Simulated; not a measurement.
**GePH5 (singlet): correlated methods under varied settings at a displaced geometry (v2)**

What do other methods and options give for GePH5 (singlet) at this geometry, and how long do they take?

Computed with an electronic-structure code, Gaussian basis. Level: the settings change from run to run.

12 further runs of the same task are left out: 6 that didn't finish, 6 set aside as unsound or not needed.

**1. The geometry**

The geometry is a PBE0/def2-TZVP stationary point (not a proven minimum) with its atoms shifted at random (size 0.100 Å). No spin-orbit coupling is included. The filled d shell of Ge may be among the frozen orbitals whatever the setting's name suggests; the logs give the count.

7 atoms, charge 0, spin multiplicity 1.

Atoms are counted from 1 here; the program's logs count them from 0.

Bond lengths: Ge1–P2 2.308 Å, Ge1–H3 1.519 Å, Ge1–H4 1.478 Å, Ge1–H5 1.618 Å, P2–H6 1.378 Å, P2–H7 1.307 Å. Angles: P2–Ge1–H3 110.7°, P2–Ge1–H4 111.7°, P2–Ge1–H5 105.1°, H3–Ge1–H4 109.6°, H3–Ge1–H5 104.9°, H4–Ge1–H5 114.6°, Ge1–P2–H6 99.6°, Ge1–P2–H7 99.2°, H6–P2–H7 98.7°.

Geometry (Å):

```mol
GeH5P
  3D, bonds by distance, orders not assigned

  7  6  0  0  0  0  0  0  0  0999 V2000
    0.0303    0.0012    0.6904 Ge  0  0
   -0.0120    0.0096   -1.6172 P   0  0
    0.6696   -1.2741    1.2112 H   0  0
    0.7527    1.1731    1.2294 H   0  0
   -1.5215   -0.0972    1.1396 H   0  0
   -0.7881   -1.1083   -1.8360 H   0  0
   -0.9261    0.9247   -1.8060 H   0  0
  1  2  8  0
  1  3  8  0
  1  4  8  0
  1  5  8  0
  2  6  8  0
  2  7  8  0
M  END
```

**2. CASCI(2,3)/STO-3G**

The input, in.yaml:

```yaml
crystal:
  periodic: [false, false, false]
  atoms:
    - {symbol: Ge, position_ang: [0.030282, 0.001211, 0.690425]}
    - {symbol: P, position_ang: [-0.012005, 0.009585, -1.617179]}
    - {symbol: H, position_ang: [0.669573, -1.274093, 1.211164]}
    - {symbol: H, position_ang: [0.752681, 1.173148, 1.229377]}
    - {symbol: H, position_ang: [-1.521485, -0.097242, 1.139613]}
    - {symbol: H, position_ang: [-0.788065, -1.108308, -1.836044]}
    - {symbol: H, position_ang: [-0.926141, 0.924659, -1.805984]}
basis:
  gaussian: {orbitals: STO-3G}
correlation: {active_space: {window: {electrons: 2, orbitals: 3}, fixed_orbitals: true, states: [{multiplicity: 1, weights: [1, 1, 1, 1]}], root: 1}}
```

Command:

```console
$ dft run in.yaml --threads 1 --pin off --events-out ev --progress --plain --max-ram 2393MiB
```

Output:

```text
Functional definition: HF
  name "HF"
  cite "Fock, Z. Phys. 61, 126 (1930) doi:10.1007/BF01340294"
  parent pbe
  exchange = exact_x
  correlation = 0
483 factors; integrals over basis functions are off by at most 3.5e-8 eV
mean field evaluation 1: about -65077.8559 eV, gradient 7.1e0 eV
mean field evaluation 2: about -65077.8701 eV, gradient 7.1e0 eV
mean field evaluation 4: about -65078.1616 eV, gradient 3.8e-1 eV
mean field evaluation 8: about -65078.1626 eV, gradient 2.3e-6 eV
mean field -65078.16258424 eV, -2391.5783634077 hartree, gradient 4.4e-6 eV, S^2 0.000000; 0 other end points of the search recorded, 0 dependent functions left out
reference -65078.16258424 eV, -2391.5783634077 hartree; 26, 26 occupied and 6, 6 virtual orbitals, 483 factors
state -65078.24824068 eV, -2391.5815112238 hartree
state -65067.78755528 eV, -2391.1970881259 hartree
state -65064.86103446 eV, -2391.0895404696 hartree
state -65055.59455916 eV, -2390.7490037832 hartree
Total energy: -65067.78755528 eV, -2391.1970881259 hartree
```

Wall time 0.77 s (1 thread of Intel Xeon at 2.50GHz, shared host).

From the report: 9 determinants; active occupations (of the averaged states) 1.00, 0.75, 0.25.

**3. NEVPT4(SD)(6,4)/STO-3G**

Edit in.yaml of step 2 so:

```diff
@@ -12,2 +12,2 @@
   gaussian: {orbitals: STO-3G}
-correlation: {active_space: {window: {electrons: 2, orbitals: 3}, fixed_orbitals: true, states: [{multiplicity: 1, weights: [1, 1, 1, 1]}], root: 1}}
+correlation: {method: fic_nevpt4_sd, electrons: outside_noble_gas, active_space: {window: {electrons: 6, orbitals: 4}}}
```

The command is unchanged.

Output, shortened:

```text
Functional definition: HF
  name "HF"
  cite "Fock, Z. Phys. 61, 126 (1930) doi:10.1007/BF01340294"
  parent pbe
[...]
341 factors; integrals over basis functions are off by at most 3.4e-5 eV
[...]
mean field -65078.16232099 eV, -2391.5783537337 hartree, gradient 4.1e-6 eV, S^2 0.000000; 0 other end points of the search recorded, 0 dependent functions left out
reference -65078.16232099 eV, -2391.5783537337 hartree; 26, 26 occupied and 6, 6 virtual orbitals, 341 factors
state -65078.64233653 eV, -2391.5959939795 hartree
state -65078.64233653 eV, -2391.5959939795 hartree; corrected -65080.85810769 eV, -2391.6774220677 hartree
state -65078.47428850 eV, -2391.5898183280 hartree
state -65078.47428850 eV, -2391.5898183280 hartree; corrected -65080.85753543 eV, -2391.6774010374 hartree
state -65078.64233653 eV, -2391.5959939795 hartree; corrected -65080.85810769 eV, -2391.6774220677 hartree
state -65078.58609216 eV, -2391.5939270369 hartree
state -65078.58609216 eV, -2391.5939270369 hartree; corrected -65080.85449077 eV, -2391.6772891482 hartree
state -65078.64233653 eV, -2391.5959939795 hartree; corrected -65080.85810769 eV, -2391.6774220677 hartree
[...]
Total energy: -65080.85810769 eV, -2391.6774220677 hartree
```

Wall time 6.5 s (1 thread of Intel Xeon at 2.50GHz, shared host).

From the report: 16 determinants; active occupations 2.00, 2.00, 1.97, 0.03.

**4. HF/STO-3G**

Edit in.yaml of step 3 so:

```diff
@@ -11,3 +11,5 @@
 basis:
-  gaussian: {orbitals: STO-3G}
-correlation: {method: fic_nevpt4_sd, electrons: outside_noble_gas, active_space: {window: {electrons: 6, orbitals: 4}}}
+  gaussian: {orbitals: STO-3G, point_charges: [{charge: 0.50, position_ang: [4.338, -0.118, -0.677]}]}
+magnetization: {spin_polarized: true, initial_magnetization: 0}
+hamiltonian: {xc: hf}
+output: {forces: true, orbitals: {seedname: orbitals}}
```

Same command.

Output, shortened:

```text
Functional definition: HF
  name "HF"
  cite "Fock, Z. Phys. 61, 126 (1930) doi:10.1007/BF01340294"
  parent pbe
[...]
341 factors; integrals over basis functions are off by at most 3.4e-5 eV
[...]
mean field -65078.19510606 eV, -2391.5795585626 hartree, gradient 1.1e-5 eV, S^2 0.000000; 0 other end points of the search recorded, 0 dependent functions left out
[...]
reference -65078.19510606 eV, -2391.5795585626 hartree; 26, 26 occupied and 6, 6 virtual orbitals, 341 factors
Total energy: -65078.19510606 eV, -2391.5795585626 hartree
Atom 0 at     0.030282     0.001211     0.690425 Å, force    -2.536180    -1.261862     0.957166 eV/Å
Atom 1 at    -0.012005     0.009585    -1.617179 Å, force     3.186192    -1.823776     0.536215 eV/Å
Atom 2 at     0.669573    -1.274093     1.211164 Å, force    -0.529868     1.553490    -0.720946 eV/Å
Atom 3 at     0.752681     1.173148     1.229377 Å, force    -0.692094    -0.870154    -0.409967 eV/Å
Atom 4 at    -1.521485    -0.097242     1.139613 Å, force     3.132991     0.504656    -0.521645 eV/Å
Atom 5 at    -0.788065    -1.108308    -1.836044 Å, force    -0.320714     0.256385     0.312679 eV/Å
Atom 6 at    -0.926141     0.924659    -1.805984 Å, force    -2.229937     1.640933    -0.130052 eV/Å
Dipole moment:    -0.160987     0.029319     0.064805 e Å
```

Run time: 1.1 s. Hardware: 1 thread of Intel Xeon at 2.50GHz, shared host.

From the report: ⟨S²⟩ of the determinant 0.000 (pure singlet: 0.00).

**5. MP2 on UHF/cc-pVDZ**

Edit in.yaml of step 4 so:

```diff
@@ -11,5 +11,5 @@
 basis:
-  gaussian: {orbitals: STO-3G, point_charges: [{charge: 0.50, position_ang: [4.338, -0.118, -0.677]}]}
+  gaussian: {orbitals: cc-pVDZ}
 magnetization: {spin_polarized: true, initial_magnetization: 0}
-hamiltonian: {xc: hf}
-output: {forces: true, orbitals: {seedname: orbitals}}
+correlation: {method: mp2, electrons: outside_noble_gas}
+scf: {lower_state_search: full}
```

The command is unchanged.

Output:

```text
Functional definition: HF
  name "HF"
  cite "Fock, Z. Phys. 61, 126 (1930) doi:10.1007/BF01340294"
  parent pbe
  exchange = exact_x
  correlation = 0
733 factors; integrals over basis functions are off by at most 1.0e-3 eV
mean field evaluation 1: about -65822.4371 eV, gradient 8.9e0 eV
mean field evaluation 2: about -65822.4415 eV, gradient 8.9e0 eV
mean field evaluation 4: about -65823.3192 eV, gradient 8.0e-1 eV
mean field evaluation 8: about -65823.3273 eV, gradient 4.9e-4 eV
mean field -65823.32729513 eV, -2418.9626614423 hartree, gradient 2.2e-6 eV, S^2 0.000000; 0 other end points of the search recorded, 0 dependent functions left out
19 core orbitals not correlated: weight in the atoms' cores, before any rotation towards them, 0.999 or more for the frozen orbitals, at most 0.000 for the correlated occupied ones
reference -65823.32729513 eV, -2418.9626614423 hartree; 7, 7 occupied and 44, 44 virtual orbitals, 733 factors
second order -6.18054718 eV of doubles, -0.00000000 eV of singles
Total energy: -65829.50784231 eV, -2419.1897923619 hartree
```

Run time: 3.4 s. Hardware: 1 thread of Intel Xeon at 2.50GHz, shared host.

From the report: ⟨S²⟩ of the determinant 0.000 (pure singlet: 0.00).

**6. CCSD(T) on RHF/cc-pVDZ**

Edit in.yaml of step 5 so:

```diff
@@ -11,5 +11,6 @@
 basis:
-  gaussian: {orbitals: cc-pVDZ}
-magnetization: {spin_polarized: true, initial_magnetization: 0}
-correlation: {method: mp2, electrons: outside_noble_gas}
-scf: {lower_state_search: full}
+  gaussian: {orbitals: cc-pVDZ, fitting: {mean_field: def2-universal-jkfit}}
+magnetization: {spin_polarized: false}
+correlation: {method: ccsd_t, electrons: valence}
+accuracy: high
+output: {forces: true}
```

Launched as before.

Output, shortened:

```text
Functional definition: HF
  name "HF"
  cite "Fock, Z. Phys. 61, 126 (1930) doi:10.1007/BF01340294"
  parent pbe
[...]
484 factors; integrals over basis functions are off by at most 4.1e-1 eV
[...]
mean field -65823.32620744 eV, -2418.9626214704 hartree, gradient 2.7e-8 eV, S^2 0.000000; 0 other end points of the search recorded, 0 dependent functions left out
14 core orbitals not correlated: weight in the atoms' cores, before any rotation towards them, 1.000 or more for the frozen orbitals, at most 0.000 for the correlated occupied ones
reference -65823.32620744 eV, -2418.9626214704 hartree; 12, 12 occupied and 44, 44 virtual orbitals, 484 factors
second order -6.74829502 eV of doubles, -0.00000000 eV of singles
cycle   1  -7.64188532 eV  change   -8.9e-1 eV  update   7.3e-2
[...]
cycle  19  -7.99624363 eV  change    2.3e-9 eV  update   2.2e-9
perturbative correction -0.21743085 eV, -0.0079904364 hartree
[...]
Total energy: -65831.53988192 eV, -2419.2644684402 hartree
Atom 0 at     0.030282     0.001211     0.690425 Å, force    -2.227546    -1.024292     0.025201 eV/Å
Atom 1 at    -0.012005     0.009585    -1.617179 Å, force     3.845700    -1.349351    -0.179382 eV/Å
Atom 2 at     0.669573    -1.274093     1.211164 Å, force     0.283155    -0.280959     0.007760 eV/Å
Atom 3 at     0.752681     1.173148     1.229377 Å, force     0.416154     0.936740     0.367899 eV/Å
Atom 4 at    -1.521485    -0.097242     1.139613 Å, force     1.078146     0.295191     0.023683 eV/Å
Atom 5 at    -0.788065    -1.108308    -1.836044 Å, force    -0.837092    -0.844727     0.055236 eV/Å
Atom 6 at    -0.926141     0.924659    -1.805984 Å, force    -2.558518     2.267398    -0.300397 eV/Å
Dipole moment:    -0.096310     0.033637     0.082123 e Å
```

It took 25 s on 1 thread of Intel Xeon at 2.50GHz, shared host.

From the report: correlation -8.2137 eV; T1 0.009; largest double amplitude 0.03.

**7. HF/cc-pVDZ**

Edit in.yaml of step 6 so:

```diff
@@ -12,5 +12,4 @@
   gaussian: {orbitals: cc-pVDZ, fitting: {mean_field: def2-universal-jkfit}}
-magnetization: {spin_polarized: false}
-correlation: {method: ccsd_t, electrons: valence}
-accuracy: high
-output: {forces: true}
+magnetization: {spin_polarized: true, initial_magnetization: 0}
+hamiltonian: {xc: hf}
+output: {orbitals: {seedname: orbitals}}
```

Launched as before.

Output:

```text
Functional definition: HF
  name "HF"
  cite "Fock, Z. Phys. 61, 126 (1930) doi:10.1007/BF01340294"
  parent pbe
  exchange = exact_x
  correlation = 0
484 factors; integrals over basis functions are off by at most 4.1e-1 eV
mean field evaluation 1: about -65822.4413 eV, gradient 8.9e0 eV
mean field evaluation 2: about -65823.2400 eV, gradient 2.6e0 eV
mean field evaluation 4: about -65823.3258 eV, gradient 1.6e-1 eV
mean field -65823.32620747 eV, -2418.9626214715 hartree, gradient 1.0e-5 eV, S^2 0.000000; 0 other end points of the search recorded, 0 dependent functions left out
reference -65823.32620747 eV, -2418.9626214715 hartree; 26, 26 occupied and 44, 44 virtual orbitals, 484 factors
Total energy: -65823.32620747 eV, -2418.9626214715 hartree
```

It took 1.8 s on 1 thread of Intel Xeon at 2.50GHz, shared host.

From the report: ⟨S²⟩ of the determinant 0.000 (pure singlet: 0.00).

**8. BCCD(T) on RHF/cc-pVDZ**

Edit in.yaml of step 7 so:

```diff
@@ -11,5 +11,5 @@
 basis:
-  gaussian: {orbitals: cc-pVDZ, fitting: {mean_field: def2-universal-jkfit}}
-magnetization: {spin_polarized: true, initial_magnetization: 0}
-hamiltonian: {xc: hf}
-output: {orbitals: {seedname: orbitals}}
+  gaussian: {orbitals: cc-pVDZ}
+magnetization: {spin_polarized: false}
+correlation: {method: bccd_t, electrons: valence}
+output: {forces: true}
```

Launched as before.

Output, shortened:

```text
Functional definition: HF
  name "HF"
  cite "Fock, Z. Phys. 61, 126 (1930) doi:10.1007/BF01340294"
  parent pbe
[...]
733 factors; integrals over basis functions are off by at most 1.0e-3 eV
[...]
mean field -65823.32729513 eV, -2418.9626614423 hartree, gradient 1.9e-6 eV, S^2 0.000000; 0 other end points of the search recorded, 0 dependent functions left out
14 core orbitals not correlated: weight in the atoms' cores, before any rotation towards them, 1.000 or more for the frozen orbitals, at most 0.000 for the correlated occupied ones
reference -65823.32729513 eV, -2418.9626614423 hartree; 12, 12 occupied and 44, 44 virtual orbitals, 733 factors
second order -6.76061619 eV of doubles, -0.00000000 eV of singles
cycle   1  -7.65985968 eV  change   -9.0e-1 eV  update   7.3e-2
[...]
cycle   9  -7.99037796 eV  change   -1.1e-6 eV  update   6.4e-6
perturbative correction -0.22793032 eV, -0.0083762848 hartree
[...]
Total energy: -65831.54560341 eV, -2419.2646787011 hartree
Atom 0 at     0.030282     0.001211     0.690425 Å, force    -2.228076    -1.025362     0.028250 eV/Å
Atom 1 at    -0.012005     0.009585    -1.617179 Å, force     3.845776    -1.349312    -0.180621 eV/Å
Atom 2 at     0.669573    -1.274093     1.211164 Å, force     0.282372    -0.279024     0.006728 eV/Å
Atom 3 at     0.752681     1.173148     1.229377 Å, force     0.415184     0.935437     0.367123 eV/Å
Atom 4 at    -1.521485    -0.097242     1.139613 Å, force     1.080143     0.295554     0.023053 eV/Å
Atom 5 at    -0.788065    -1.108308    -1.836044 Å, force    -0.837068    -0.843883     0.055616 eV/Å
Atom 6 at    -0.926141     0.924659    -1.805984 Å, force    -2.558331     2.266590    -0.300149 eV/Å
Dipole moment:    -0.096344     0.033600     0.082095 e Å
```

Wall time 23 s (1 thread of Intel Xeon at 2.50GHz, shared host); peak memory 0.28 GiB.

From the report: correlation -8.2183 eV; largest double amplitude 0.03.

**9. BCCD/STO-3G**

Edit in.yaml of step 8 so:

```diff
@@ -11,5 +11,5 @@
 basis:
-  gaussian: {orbitals: cc-pVDZ}
-magnetization: {spin_polarized: false}
-correlation: {method: bccd_t, electrons: valence}
-output: {forces: true}
+  gaussian: {orbitals: STO-3G, point_charges: [{charge: 1.00, position_ang: [3.345, 0.508, -0.264]}]}
+magnetization: {spin_polarized: true, initial_magnetization: 0}
+hamiltonian: {xc: {name: PBE0}}
+correlation: {method: bccd, electrons: outside_noble_gas, diis_vectors: 12}
```

Launched as before.

Output, shortened:

```text
Functional definition: PBE0
  name "PBE0"
  cite "Adamo & Barone, J. Chem. Phys. 110, 6158 (1999) doi:10.1063/1.478522"
  cite "Perdew, Burke & Ernzerhof, Phys. Rev. Lett. 77, 3865 (1996) doi:10.1103/PhysRevLett.77.3865"
  parent pbe
[...]
341 factors; integrals over basis functions are off by at most 3.4e-5 eV
[...]
mean field -65122.27628999 eV, -2393.1995121929 hartree, gradient 5.6e-6 eV, S^2 0.000000; 0 other end points of the search recorded, 0 dependent functions left out
19 core orbitals not correlated, not the lowest: weight in the atoms' cores, before any rotation towards them, 0.901 or more for the frozen orbitals, at most 0.068 for the correlated occupied ones
reference -65077.55851951 eV, -2391.5561644384 hartree; 7, 7 occupied and 6, 6 virtual orbitals, 341 factors
second order -1.90847882 eV of doubles, -0.09019110 eV of singles
cycle   1  -2.56627318 eV  change   -5.7e-1 eV  update   6.3e-2
[...]
cycle   8  -2.87972378 eV  change   -7.5e-6 eV  update   5.6e-6
Total energy: -65080.43824328 eV, -2391.6619923352 hartree
```

It took 3 s on 1 thread of Intel Xeon at 2.50GHz, shared host.

From the report: ⟨S²⟩ of the determinant 0.000 (pure singlet: 0.00); correlation -2.8797 eV; largest double amplitude 0.06.

**10. CCSD on RHF/STO-3G**

Edit in.yaml of step 9 so:

```diff
@@ -11,5 +11,5 @@
 basis:
-  gaussian: {orbitals: STO-3G, point_charges: [{charge: 1.00, position_ang: [3.345, 0.508, -0.264]}]}
-magnetization: {spin_polarized: true, initial_magnetization: 0}
-hamiltonian: {xc: {name: PBE0}}
-correlation: {method: bccd, electrons: outside_noble_gas, diis_vectors: 12}
+  gaussian: {orbitals: STO-3G}
+magnetization: {spin_polarized: false}
+correlation: {method: ccsd, electrons: outside_noble_gas}
+scf: {omitted_lower_state_checks: [cluster_reference]}
```

The command is unchanged.

Output, shortened:

```text
Functional definition: HF
  name "HF"
  cite "Fock, Z. Phys. 61, 126 (1930) doi:10.1007/BF01340294"
  parent pbe
[...]
341 factors; integrals over basis functions are off by at most 3.4e-5 eV
[...]
mean field -65078.16232099 eV, -2391.5783537337 hartree, gradient 4.1e-6 eV, S^2 0.000000; 0 other end points of the search recorded, 0 dependent functions left out
19 core orbitals not correlated, not the lowest: weight in the atoms' cores, before any rotation towards them, 0.593 or more for the frozen orbitals, at most 0.404 for the correlated occupied ones
reference -65078.16232099 eV, -2391.5783537337 hartree; 7, 7 occupied and 6, 6 virtual orbitals, 341 factors
second order -1.89036082 eV of doubles, -0.00000000 eV of singles
cycle   1  -2.47270849 eV  change   -5.8e-1 eV  update   6.4e-2
[...]
cycle   8  -2.79200829 eV  change   -8.7e-6 eV  update   4.8e-6
Total energy: -65080.95432928 eV, -2391.6809581457 hartree
Checks for a lower state left out: cluster_reference
```

Wall time 0.74 s (1 thread of Intel Xeon at 2.50GHz, shared host).

From the report: correlation -2.7920 eV; T1 0.005; largest double amplitude 0.06.

**11. The runs in one table**

Where basis and cores are those of an earlier RCCSDT(Q)/cc-pVDZ run (-65830.9866 eV), and the state is the same kind, the miss against it is given.

| level | correlated | functions | energy (eV) | from RCCSDT(Q) (meV) | time |
| --- | --- | --- | --- | --- | --- |
| CASCI(2,3)/STO-3G (excited root 1 of an average) |  | 32 | -65067.7876 |  | 0.77 s |
| NEVPT4(SD)(6,4)/STO-3G | outside noble gas | 32 | -65080.8581 |  | 6.5 s |
| HF/STO-3G (beside a point charge) |  | 32 | -65078.1951 |  | 1.1 s |
| MP2 on UHF/cc-pVDZ | outside noble gas | 70 | -65829.5078 | 1478.7 | 3.4 s |
| CCSD(T) on RHF/cc-pVDZ | valence | 70 | -65831.5399 |  | 25 s |
| HF/cc-pVDZ |  | 70 | -65823.3262 | 7660.4 | 1.8 s |
| BCCD(T) on RHF/cc-pVDZ | valence | 70 | -65831.5456 |  | 23 s |
| BCCD/STO-3G (beside a point charge, on PBE0 orbitals) | outside noble gas | 32 | -65080.4382 |  | 3 s |
| CCSD on RHF/STO-3G | outside noble gas | 32 | -65080.9543 |  | 0.74 s |

**12. Results**

```
quantity                         value
    runs                             9
quickest    CCSD on RHF/STO-3G, 0.74 s
 slowest  CCSD(T) on RHF/cc-pVDZ, 25 s
```

In words: Total energies in different bases, with other cores or another treatment of relativity can't be set against each other. CCSD(T) on RHF/cc-pVDZ took 34 times as long as CCSD on RHF/STO-3G; the jobs differ in more than the method. Hartree-Fock, CASSCF and CASCI lack dynamic correlation by design.
